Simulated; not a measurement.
# PrHg2F: from a guess to a relaxed structure

Aim: relax a trial structure of PrHg2F and see where it ends.

Program: an electronic-structure code. Level of theory: DFT PBE, scalar-relativistic, plane waves, PAW; 4f electrons in the core of a trivalent norm-conserving potential. These are calculated values, not measurements.

### 1 The starting structure

It takes space group P4/mmm (No. 123, tetragonal). The conventional cell has a = 3.677 Å, b = 3.677 Å, c = 7.032 Å, α = 90.00°, β = 90.00°, γ = 90.00°. Pr (site symmetry 4/mmm) is surrounded by 8 Hg at 3.05 Å and 2 F at 3.52 Å. Around Hg (site symmetry 4mm) lie 4 Pr at 3.05 Å and 1 Hg at 3.18 Å and 4 F at 3.24 Å. F (site symmetry 4/mmm) is surrounded by 8 Hg at 3.24 Å and 2 Pr at 3.52 Å.

Structure file:

```xyz
4
Lattice="3.6774 0.0000 0.0000 0.0000 3.6774 0.0000 0.0000 0.0000 7.0320" Properties=species:S:1:pos:R:3 pbc="T T T"
Pr    0.0000    0.0000    0.0000
Hg    1.8387    1.8387    1.5898
Hg    1.8387    1.8387    5.4422
F     0.0000    0.0000    3.5160
```

A structure generator made this guess: species swapped into a database cell of HfInPd2 (P4/mmm, No. 123), with Pr on the Hf sites, F on the In sites and Hg on the Pd sites. Its size is a rough estimate.

### 2 The guess as it stands, on a coarse mesh

Contents of input.yaml:

```yaml
crystal:
  lattice:
    - [3.67741225, 0.0, 0.0]
    - [0.0, 3.67741225, 0.0]
    - [0.0, 0.0, 7.0319813]
  atoms:
    - { symbol: Pr, position: [0.0, 0.0, 0.0] }
    - { symbol: Hg, position: [0.5, 0.5, 0.22607499] }
    - { symbol: Hg, position: [0.5, 0.5, 0.77392501] }
    - { symbol: F, position: [0.0, 0.0, 0.5] }
basis:
  ecutwfc: 660
kpoints:
  mp_grid: { grid: [6, 6, 4] }
hamiltonian:
  xc: pbe
  pseudopotentials:
    kind: paw
    paw: { Pr: "pseudopotentials/pbe/nc/lanthanide_3plus/Pr.nc.paw" }
scf:
  occupations: { method: gaussian, width: 0.1 }
  lower_state_search: "off"
output:
  forces: true
  stress: true
  eigenvalues: true
```

On the command line:

```sh
dft run input.yaml --threads 1 --pin off --max-ram 2560MiB --backend cpu --events-out ev --progress --plain --runs-dir out
```

What it wrote, shortened:

```text
Warning: RAYON_NUM_THREADS=1 ignored (pool sized by the plan → 1); use --threads N
Pr: read from a norm-conserving record beside PAW files; such a site has no one-centre terms, and under a hybrid no exact exchange with its core (scaled_semilocal), whatever hamiltonian.pseudopotentials.frozen_core_exchange says
[...]
Pseudopotentials: kind: paw
Pseudopotential: Pr, nc, valence charge 11, recommended cutoff 653.07327 eV (normal), <dir>
Pseudopotential: Hg, paw, valence charge 20, recommended cutoff 420 eV (normal), Hg.paw
Pseudopotential: F, paw, valence charge 7, recommended cutoff 420 eV (normal), F.paw
Functional definition: PBE
[...]
Crystal: 4 atoms, lattice volume = 95.096 Å³
[...]
SCF converged after 13 iterations
Free energy (F): -29437.467879 eV
[...]
E sigma→0 (E₀):  -29437.465214 eV
Entropy (-TS):   -0.005329 eV (-1.332 meV/atom)
Fermi energy:    11.531488 eV
[...]
--- Forces (eV/Å), atoms counted from 1 ---
  atom   1  Pr    -0.00000000     0.00000000     0.00000000
  atom   2  Hg     0.00000000     0.00000000     2.03269860
  atom   3  Hg     0.00000000     0.00000000    -2.03269860
  atom   4  F     -0.00000000     0.00000000     0.00000000
[...]
--- Stress (GPa, compression-positive) ---
        8.699645       0.000000       0.000000
        0.000000       8.699645       0.000000
        0.000000       0.000000       1.311711
  P = ⅓ Tr σ = 6.2370 GPa (62.370 kbar)
--- Band table (eV; the first three rows and the last of 30) ---
[...]
```

Wall time 55 s (1 thread of Intel Xeon at 2.50GHz (Skylake/Cascade Lake), shared host); peak memory 0.47 GiB.

The probe gives pressure 6.2 GPa, largest force 2.03 eV/Å, gap on this mesh none (metal). A guess like this is first relaxed loosely on the coarse mesh.

[end of part 1 of 4]
